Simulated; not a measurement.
# BN: relaxation, part 2 of 4

Where does the structure settle? Runs: cell and atoms relaxed (PAW); cell relaxed at 2 GPa (PAW); cell relaxed at 4 GPa (PAW); cell relaxed at 7 GPa (PAW); cell relaxed at 10 GPa (PAW); cell relaxed at 15 GPa (PAW).

DFT r²SCAN. Earlier steps stand in the parts before.

## Step 3: Cell relaxed at 2 GPa, PAW

The COD entry's cell or inner coordinates are ideal or old and differ from later refinements, so a difference from it is no clean test against experiment.

Input file input.yaml:

```yaml
crystal:
  lattice:
    - [2.50094019846, 0.0, 0.0]
    - [-1.25047009923, 2.16587774521, 0.0]
    - [0.0, 0.0, 6.87212316454]
  atoms:
    - { symbol: B, position: [0.333333333333, 0.666666666667, 0.25] }
    - { symbol: B, position: [0.666666666667, 0.333333333333, 0.75] }
    - { symbol: "N", position: [0.333333333333, 0.666666666667, 0.75] }
    - { symbol: "N", position: [0.666666666667, 0.333333333333, 0.25] }
kpoints:
  mp_grid: { grid: [10, 10, 4] }
scf:
  occupations: { method: fixed }
hamiltonian:
  xc: r2scan
  pseudopotentials: { kind: paw }
relax:
  f_tol: 0.002
  max_steps: 80
  cell: { p_target: 2 }
output:
  forces: true
  stress: true
  write_density: true
  write_potential: true
  elf: true
  volumetric_format: npy
```

Run with:

```sh
dft run input.yaml --threads 1 --pin off --max-ram 3072MiB --backend cpu --events-out ev --progress --plain --runs-dir out
```

The program printed:

```text
Engine: dft
Pseudopotentials: kind: paw
Pseudopotential: B, paw, valence charge 3, recommended cutoff 500 eV (meta_gga), B.paw
Pseudopotential: N, paw, valence charge 5, recommended cutoff 500 eV (meta_gga), N.paw
Functional definition: r2SCAN
  parameter k0 = 0.174
  parameter k1 = 0.065
  parameter a1 = 4.9479
  exchange = r2scan_x(k0 = k0, k1 = k1, a1 = a1)
  correlation = r2scan_c
Crystal: 4 atoms, lattice volume = 37.224 Å³
Basis set: ecut = 500 eV, 979 PW (Γ), exchange–correlation on 80×80×216 points (64 copies of the dense FFT grid, shifted against one another)
Bands: 12, of which v1, the nominal top of the filled ones, is band 8 counted from 1 (7 counted from 0)
Symmetry: 24 space group operations
Space group: P63/mmc (ITA 194), of the structure as read, at distance tolerance 3.3e-5 Å
k-points: 42 of 400
Non-local potential: B, projectors of the file, l = 0: 2, l = 1: 2, l = 2: 1
Non-local potential: N, projectors of the file, l = 0: 2, l = 1: 2, l = 2: 1
PAW form: soft (Blöchl's): semilocal exchange-correlation on the pseudo side does not see the compensation charge
PAW frozen core: B, regenerated for the run's functional (the file was generated under x = pbe(κ = 0.804, μ = 0.2195149727645171), c = pbe(β = 0.06672455060314922))
PAW frozen core: N, regenerated for the run's functional (the file was generated under x = pbe(κ = 0.804, μ = 0.2195149727645171), c = pbe(β = 0.06672455060314922))
PAW one-centre angular grid: B, 302 points (default); XC on 160 Gauss nodes
PAW one-centre angular grid: N, 302 points (default); XC on 160 Gauss nodes
Initial density: superposition of atomic densities (neutral atoms: chi_scale 0, normalization atom), corrected by the library's trained network
Initial wavefunctions: pseudopotential atomic-orbital guess
Functional: x = r2scan, c = r2scan; τ floored in thin density (d = 2e-4 eV/Å³)
SCF iter   1: F=—  HF=-1088.118466 eV  |F-HF|=—  |Δ(HF+E_count)|=         —  Δρ=8.42e-3  dr2=1.91e-2  dr2_τ=6.92e-1  ethr=1.77e-3  ⟨swp⟩=5.3  Hψ=2758  notcnv=0  defer=76
preconditioner: auto → none  [insulator: Δε(μ)=4.892 eV  Ē_g=16.802 eV  n_scr=4 (ndim 8)  ℏωp=24.3 eV  f_vac=0.037  ε∞_Penn≈3.1]
SCF iter   2: F=—  HF=-1088.249508 eV  |F-HF|=—  |Δ(HF+E_count)|=   1.31e-1  Δρ=5.04e-3  dr2=4.17e-3  dr2_τ=2.94e-4  ethr=1.20e-4  ⟨swp⟩=2.1  Hψ=1266  notcnv=0  defer=84
SCF iter   3: F=—  HF=-1088.249268 eV  |F-HF|=—  |Δ(HF+E_count)|=   2.40e-4  Δρ=8.76e-4  dr2=2.21e-4  dr2_τ=1.07e-4  ethr=2.60e-5  ⟨swp⟩=3.0  Hψ=925  notcnv=0  defer=84
SCF iter   4: F=—  HF=-1088.249243 eV  |F-HF|=—  |Δ(HF+E_count)|=   2.52e-5  Δρ=2.92e-4  dr2=2.30e-5  dr2_τ=1.96e-6  ethr=1.38e-6  ⟨swp⟩=2.0  Hψ=852  notcnv=0  defer=84
SCF iter   5: F=—  HF=-1088.249235 eV  |F-HF|=—  |Δ(HF+E_count)|=   7.69e-6  Δρ=1.05e-4  dr2=2.41e-6  dr2_τ=2.49e-7  ethr=1.44e-7  ⟨swp⟩=2.0  Hψ=813  notcnv=0  defer=35
SCF iter   6: F=—  HF=-1088.249236 eV  |F-HF|=—  |Δ(HF+E_count)|=   7.10e-7  Δρ=4.19e-5  dr2=4.38e-7  dr2_τ=9.67e-9  ethr=1.51e-8  ⟨swp⟩=2.0  Hψ=748  notcnv=0  defer=35
SCF iter   7: F=-1088.249236 eV  HF=-1088.249236 eV  |F-HF|=2.15e-10  |Δ(HF+E_count)|=   4.22e-8  Δρ=5.56e-6  dr2=5.85e-9  dr2_τ=3.94e-10  ethr=6.25e-10  ⟨swp⟩=8.0  Hψ=2897  notcnv=0
SCF 1 converged in 7 iterations: F = -1088.249236 eV  dr2 = 5.85e-9
relax step   1: F+E_penalty+E_count = -1088.24923588 eV  Δ(F+E_penalty+E_count) = +0.000e0 eV  max|allowed force component| = 7.413e-16 eV/Å  Δτ_max = 0.0000 Å  P = +0.001 GPa  Ω = 37.224 Å³  (7 SCF iters, dr2 threshold 1.00e-7 eV, accepted)
Crystal: 4 atoms, lattice volume = 35.619 Å³
Basis set: ecut = 500 eV, 883 PW (Γ), exchange–correlation on 80×80×216 points (64 copies of the dense FFT grid, shifted against one another)
Initial density: handed on by an earlier stage of this run
Initial wavefunctions: those handed on with the density
iter 1 solved again at ethr=8.30e-5 eV; its pass at ethr=3.10e-3 eV (dr2=1.33e-2 eV) is discarded
SCF iter   1: F=—  HF=-1088.223414 eV  |F-HF|=—  |Δ(HF+E_count)|=         —  Δρ=5.26e-3  dr2=1.43e-2  dr2_τ=1.60e-2  ethr=8.30e-5  ⟨swp⟩=1.0  Hψ=3417  notcnv=0  defer=70
preconditioner: auto → none  [insulator: Δε(μ)=4.786 eV  Ē_g=17.005 eV  n_scr=4 (ndim 8)  ℏωp=24.9 eV  f_vac=0.004  ε∞_Penn≈3.1]
SCF iter   2: F=—  HF=-1088.243087 eV  |F-HF|=—  |Δ(HF+E_count)|=   1.97e-2  Δρ=2.52e-3  dr2=1.66e-3  dr2_τ=2.46e-4  ethr=8.30e-5  ⟨swp⟩=2.6  Hψ=969  notcnv=0  defer=84
SCF iter   3: F=—  HF=-1088.243873 eV  |F-HF|=—  |Δ(HF+E_count)|=   7.86e-4  Δρ=8.06e-4  dr2=1.93e-4  dr2_τ=3.39e-5  ethr=1.03e-5  ⟨swp⟩=2.7  Hψ=900  notcnv=0  defer=84
SCF iter   4: F=—  HF=-1088.243970 eV  |F-HF|=—  |Δ(HF+E_count)|=   9.68e-5  Δρ=2.27e-4  dr2=8.28e-6  dr2_τ=1.37e-6  ethr=1.21e-6  ⟨swp⟩=2.0  Hψ=888  notcnv=0  defer=84
SCF iter   5: F=-1088.243976 eV  HF=-1088.243976 eV  |F-HF|=3.48e-7  |Δ(HF+E_count)|=   5.62e-6  Δρ=3.91e-5  dr2=3.22e-7  dr2_τ=2.76e-8  ethr=2.50e-9  ⟨swp⟩=7.0  Hψ=3358  notcnv=0
SCF 2 converged in 5 iterations: F = -1088.243976 eV  dr2 = 3.22e-7
relax step   2: F+E_penalty+E_count = -1088.24397587 eV  Δ(F+E_penalty+E_count) = +5.260e-3 eV  max|allowed force component| = 5.933e-16 eV/Å  Δτ_max = 0.0000 Å  P = +1.315 GPa  Ω = 35.619 Å³  energy of the carried Pulay correction = +4.947e-4 eV  (5 SCF iters, dr2 threshold 4.00e-7 eV, accepted)
Crystal: 4 atoms, lattice volume = 34.565 Å³
Basis set: ecut = 500 eV, 881 PW (Γ), exchange–correlation on 80×80×216 points (64 copies of the dense FFT grid, shifted against one another)
iter 1 solved again at ethr=3.39e-5 eV; its pass at ethr=3.10e-3 eV (dr2=5.42e-3 eV) is discarded
SCF iter   1: F=—  HF=-1088.221190 eV  |F-HF|=—  |Δ(HF+E_count)|=         —  Δρ=3.67e-3  dr2=6.47e-3  dr2_τ=7.57e-3  ethr=3.39e-5  ⟨swp⟩=1.7  Hψ=3286  notcnv=0  defer=70
preconditioner: auto → none  [insulator: Δε(μ)=4.743 eV  Ē_g=17.067 eV  n_scr=4 (ndim 8)  ℏωp=25.3 eV  f_vac=0.003  ε∞_Penn≈3.2]
SCF iter   2: F=—  HF=-1088.232285 eV  |F-HF|=—  |Δ(HF+E_count)|=   1.11e-2  Δρ=1.80e-3  dr2=7.89e-4  dr2_τ=1.20e-4  ethr=3.39e-5  ⟨swp⟩=2.6  Hψ=972  notcnv=0  defer=84
SCF iter   3: F=—  HF=-1088.232670 eV  |F-HF|=—  |Δ(HF+E_count)|=   3.85e-4  Δρ=5.79e-4  dr2=9.40e-5  dr2_τ=1.66e-5  ethr=4.93e-6  ⟨swp⟩=2.7  Hψ=896  notcnv=0  defer=84
SCF iter   4: F=—  HF=-1088.232716 eV  |F-HF|=—  |Δ(HF+E_count)|=   4.63e-5  Δρ=1.52e-4  dr2=3.61e-6  dr2_τ=5.77e-7  ethr=5.87e-7  ⟨swp⟩=2.0  Hψ=881  notcnv=0  defer=71
SCF iter   5: F=-1088.232718 eV  HF=-1088.232718 eV  |F-HF|=1.61e-7  |Δ(HF+E_count)|=   2.44e-6  Δρ=2.68e-5  dr2=1.42e-7  dr2_τ=1.24e-8  ethr=2.50e-9  ⟨swp⟩=9.0  Hψ=3174  notcnv=0
SCF 3 converged in 5 iterations: F = -1088.232718 eV  dr2 = 1.42e-7
relax step   3: F+E_penalty+E_count = -1088.23271836 eV  Δ(F+E_penalty+E_count) = +1.126e-2 eV  max|allowed force component| = 1.240e-15 eV/Å  Δτ_max = 0.0000 Å  P = +2.203 GPa  Ω = 34.565 Å³  energy of the carried Pulay correction = +8.318e-4 eV  (5 SCF iters, dr2 threshold 4.00e-7 eV, accepted)
Crystal: 4 atoms, lattice volume = 34.845 Å³
iter 1 solved again at ethr=3.88e-6 eV; its pass at ethr=3.10e-3 eV (dr2=6.21e-4 eV) is discarded
SCF iter   1: F=—  HF=-1088.235417 eV  |F-HF|=—  |Δ(HF+E_count)|=         —  Δρ=9.53e-4  dr2=4.50e-4  dr2_τ=5.58e-4  ethr=3.88e-6  ⟨swp⟩=2.2  Hψ=3095  notcnv=0  defer=82
preconditioner: auto → none  [insulator: Δε(μ)=4.751 eV  Ē_g=16.985 eV  n_scr=4 (ndim 8)  ℏωp=25.2 eV  f_vac=0.013  ε∞_Penn≈3.2]
SCF iter   2: F=—  HF=-1088.236459 eV  |F-HF|=—  |Δ(HF+E_count)|=   1.04e-3  Δρ=4.69e-4  dr2=5.79e-5  dr2_τ=7.65e-6  ethr=2.81e-6  ⟨swp⟩=2.4  Hψ=942  notcnv=0  defer=84
SCF iter   3: F=—  HF=-1088.236485 eV  |F-HF|=—  |Δ(HF+E_count)|=   2.59e-5  Δρ=1.42e-4  dr2=5.84e-6  dr2_τ=1.18e-6  ethr=3.62e-7  ⟨swp⟩=2.2  Hψ=840  notcnv=0  defer=46
SCF iter   4: F=-1088.236487 eV  HF=-1088.236487 eV  |F-HF|=9.49e-8  |Δ(HF+E_count)|=   2.67e-6  Δρ=3.98e-5  dr2=2.54e-7  dr2_τ=3.56e-8  ethr=2.50e-9  ⟨swp⟩=7.1  Hψ=3347  notcnv=0
SCF 4 converged in 4 iterations: F = -1088.236487 eV  dr2 = 2.54e-7
relax step   4: F+E_penalty+E_count = -1088.23648749 eV  Δ(F+E_penalty+E_count) = -3.769e-3 eV  max|allowed force component| = 1.036e-15 eV/Å  Δτ_max = 0.0000 Å  P = +2.009 GPa  Ω = 34.845 Å³  energy of the carried Pulay correction = +7.412e-4 eV  (4 SCF iters, dr2 threshold 3.99e-7 eV, accepted)
Basis set: ecut = 500 eV, 881 PW (Γ), exchange–correlation on 80×80×192 points (64 copies of the dense FFT grid, shifted against one another)
Initial wavefunctions: pseudopotential atomic-orbital guess (no wavefunctions were taken with the density)
iter 1 solved again at ethr=1.02e-8 eV; its pass at ethr=3.10e-3 eV (dr2=1.63e-6 eV) is discarded
SCF iter   1: F=—  HF=-1088.235809 eV  |F-HF|=—  |Δ(HF+E_count)|=         —  Δρ=1.46e-4  dr2=9.24e-7  dr2_τ=3.10e-6  ethr=1.02e-8  ⟨swp⟩=3.2  Hψ=4211  notcnv=0  defer=82
preconditioner: auto → none  [insulator: Δε(μ)=4.755 eV  Ē_g=17.000 eV  n_scr=4 (ndim 8)  ℏωp=25.2 eV  f_vac=0.009  ε∞_Penn≈3.2]
SCF iter   2: F=—  HF=-1088.235812 eV  |F-HF|=—  |Δ(HF+E_count)|=   2.94e-6  Δρ=7.18e-5  dr2=2.09e-7  dr2_τ=3.19e-7  ethr=5.77e-9  ⟨swp⟩=2.0  Hψ=813  notcnv=0  defer=82
SCF iter   3: F=—  HF=-1088.235813 eV  |F-HF|=—  |Δ(HF+E_count)|=   9.55e-7  Δρ=1.76e-5  dr2=3.16e-8  dr2_τ=1.55e-8  ethr=1.31e-9  ⟨swp⟩=2.0  Hψ=840  notcnv=0  defer=82
SCF iter   4: F=—  HF=-1088.235813 eV  |F-HF|=—  |Δ(HF+E_count)|=   4.90e-8  Δρ=2.54e-6  dr2=3.58e-10  dr2_τ=4.02e-10  ethr=1.97e-10  ⟨swp⟩=2.0  Hψ=840  notcnv=0  defer=82
SCF iter   5: F=-1088.235813 eV  HF=-1088.235813 eV  |F-HF|=1.23e-11  |Δ(HF+E_count)|=   1.95e-9  Δρ=2.23e-7  dr2=3.44e-12  dr2_τ=1.40e-12  ethr=1.00e-12  ⟨swp⟩=10.3  Hψ=3265  notcnv=0
SCF 5 converged in 5 iterations: F = -1088.235813 eV  dr2 = 3.44e-12
relax step   5: F+E_penalty+E_count = -1088.23581313 eV  Δ(F+E_penalty+E_count) = +6.744e-4 eV  max|allowed force component| = 1.039e-15 eV/Å  Δτ_max = 0.0000 Å  P = +2.018 GPa  Ω = 34.845 Å³  stress off target by 2.55e-2 GPa  SCF on the basis re-selected at this cell (its energy is not comparable with the rows above)  (5 SCF iters)
basis re-selected at this cell: Δ(F+E_penalty+E_count) = +6.744e-4 eV, ΔP = +0.009 GPa vs the last step (what re-selecting the basis moved, of the pressure what is left beyond the Pulay correction that the steps carried, after the strain that the cell walked since its last selection, with what the two solves' SCF thresholds leave and, on support functions, any second-order correction that the steps lacked; it is no measure of the basis error at this ecutwfc). The dense FFT grid was sized anew with the basis: this SCF ran on 20×20×48 points, the steps before it on 20×20×54, so part of this shift can come from that change (see relax.cell in the input reference). This SCF's stress stands 2.55e-2 GPa from its target on what of the cell is left free (relax.cell.stress_tol is 5.00e-2 GPa) and its largest allowed force component is 1.04e-15 eV/Å (relax.f_tol is 2.00e-3 eV/Å): within both
SCF converged after 5 iterations
Free energy (F): -1088.235813 eV
Harris-Foulkes:  -1088.235813 eV  (|F-HF|=1.23e-11)
Internal energy: -1088.235813 eV  (E = F + TS)
E sigma→0 (E₀):  -1088.235813 eV
Fermi energy:    4.894977 eV
--- Per-component energies (eV) ---
  E_band       = -42.329216
  E_kinetic    = 368.181005
  E_local      = -665.795160  (includes V_loc(G=0)·N_el)
  E_nonlocal   = 114.283699
  E_hartree    = 213.250532
  E_xc         = -182.307180
  E_vxc        = -252.758996  (∫ρ·V_xc dr)
  E_paw        = -419.762729  (= ΣΔE_a)
  E_vpaw       = -47.148070  (= ΣTr[D̂ρ^β])
  E_aug_tail   = 0.000041  (compensation charges beyond the density's cutoff)
  E_vtau       = 14.407206  (kinetic-family band-sum trace: ∫τ·v_τ [+ j·A + Jᵃ·Aᵃ] dr)
  E_ewald      = -515.990006
  E_core_change = -0.096013  (= ΣΔE_core)
  E_smearing   = -0.000000  (= −TS)
  E_closure    = 0.000000  (closes the sum)
  Σ components = -1088.235813   (vs F -1088.235813, Δ=0.00e0)
--- Forces (eV/Å), atoms counted from 1 ---
  atom   1  B      0.00000000    -0.00000000    -0.00000000
  atom   2  B     -0.00000000     0.00000000     0.00000000
  atom   3  N      0.00000000    -0.00000000    -0.00000000
  atom   4  N      0.00000000     0.00000000     0.00000000
  max |Σ_I F_I| component: 1.85e-17 eV/Å
--- Stress (GPa, compression-positive) ---
        2.013861      -0.000000       0.000000
        0.000000       2.013861      -0.000000
        0.000000      -0.000000       2.025536
  P = ⅓ Tr σ = 2.0178 GPa (20.178 kbar)
--- Band table (eV; the first three rows and the last of 42) ---
  k-point 0: bands = ["-14.0421", "-13.6837", "-1.7221", "0.7622", "3.4922", "3.4922", "3.5431", "3.5431", "10.6882", "16.3313", "17.2627", "17.2627"]
  k-point 1: bands = ["-13.9927", "-13.7395", "-1.4218", "0.3071", "3.4996", "3.4996", "3.5356", "3.5356", "11.4834", "15.3360", "17.2861", "17.2861"]
  k-point 2: bands = ["-13.8694", "-13.8694", "-0.6290", "-0.6290", "3.5176", "3.5176", "3.5176", "3.5176", "13.3510", "13.3510", "17.3436", "17.3436"]
  k-point 41: bands = ["-10.1805", "-10.1805", "-3.4560", "-3.4560", "-2.2817", "-2.2817", "4.6423", "4.6423", "10.2903", "10.2903", "17.5628", "17.5628"]
--- Relaxed structure (4 steps of the walk, 4 accepted, 1 SCFs on fresh bases) ---
  F+E_penalty+E_count = -1088.23581313 eV   max|allowed force component| = 1.039e-15 eV/Å   (the final SCF, on the basis selected at the relaxed cell)
  cell:  # Å, volume = 34.8454 Å³
    - [2.4966222971035177, 9.617078040081413e-35, -2.4042695100203533e-35]
    - [-1.2483111485517588, 2.162138332946307, 1.2021347550101767e-35]
    - [1.9819469738368726e-34, 0.0, 6.455187389368722]
  atoms:
    - { symbol: B, position: [0.3333333333333333, 0.6666666666666666, 0.24999999999999997] }
    - { symbol: B, position: [0.6666666666666667, 0.3333333333333333, 0.75] }
    - { symbol: N, position: [0.3333333333333333, 0.6666666666666666, 0.75] }
    - { symbol: N, position: [0.6666666666666667, 0.3333333333333333, 0.24999999999999997] }
```

It took 7.6 s on 1 thread of Intel Xeon 6975P-C (Granite Rapids), shared host; peak memory 0.46 GiB.

The steps of the relaxation:

```tsv
step	energy from step 1 (eV/cell)	largest force component (eV/Å)	pressure (GPa)	volume (Å³)
1	0.0000	0.0000	0.00	37.22
2	0.0053	0.0000	1.31	35.62
3	0.0165	0.0000	2.20	34.57
4	0.0127	0.0000	2.01	34.85
5	0.0134	0.0000	2.02	34.85
```

Step 1 is the start. Step 5 repeats the geometry before on a plane-wave basis chosen anew for that cell, so the energy can jump there without any move; the table keeps such jumps.

| input's cell | before | after | change |
| --- | --- | --- | --- |
| a (Å) | 2.501 | 2.497 | -0.2 % |
| b (Å) | 2.501 | 2.497 | -0.2 % |
| c (Å) | 6.872 | 6.455 | -6.1 % |
| volume (Å³/atom) | 9.31 | 8.71 | -6.4 % |

## Step 4: Cell relaxed at 4 GPa, PAW

Edit input.yaml of step 3 so:

```diff
@@ -20,3 +20,3 @@
   max_steps: 80
-  cell: { p_target: 2 }
+  cell: { p_target: 4 }
 output:
```

Run with:

```sh
dft run input.yaml --threads 1 --pin off --max-ram 3072MiB --backend cpu --events-out ev --progress --plain --runs-dir out
```

The program printed, cut to the lines that bear on the results:

```text
[...]
[... 4 set-up lines as earlier in the session ...]
[...]
Crystal: 4 atoms, lattice volume = 37.224 Å³
Basis set: ecut = 500 eV, 979 PW (Γ), exchange–correlation on 80×80×216 points (64 copies of the dense FFT grid, shifted against one another)
[...]
relax step   3: F+E_penalty+E_count = -1088.20868089 eV  Δ(F+E_penalty+E_count) = +3.188e-2 eV  max|allowed force component| = 1.020e-15 eV/Å  Δτ_max = 0.0000 Å  P = +4.302 GPa  Ω = 33.357 Å³  energy of the carried Pulay correction = +1.231e-3 eV  (6 SCF iters, dr2 threshold 4.00e-7 eV, accepted)
[...]
SCF iter   4: F=-1088.212505 eV  HF=-1088.212505 eV  |F-HF|=4.24e-8  |Δ(HF+E_count)|=   9.28e-7  Δρ=2.48e-5  dr2=8.70e-8  dr2_τ=1.15e-8  ethr=1.93e-9  ⟨swp⟩=8.8  Hψ=3104  notcnv=0
[...]
```

[end of part 2 of 4]
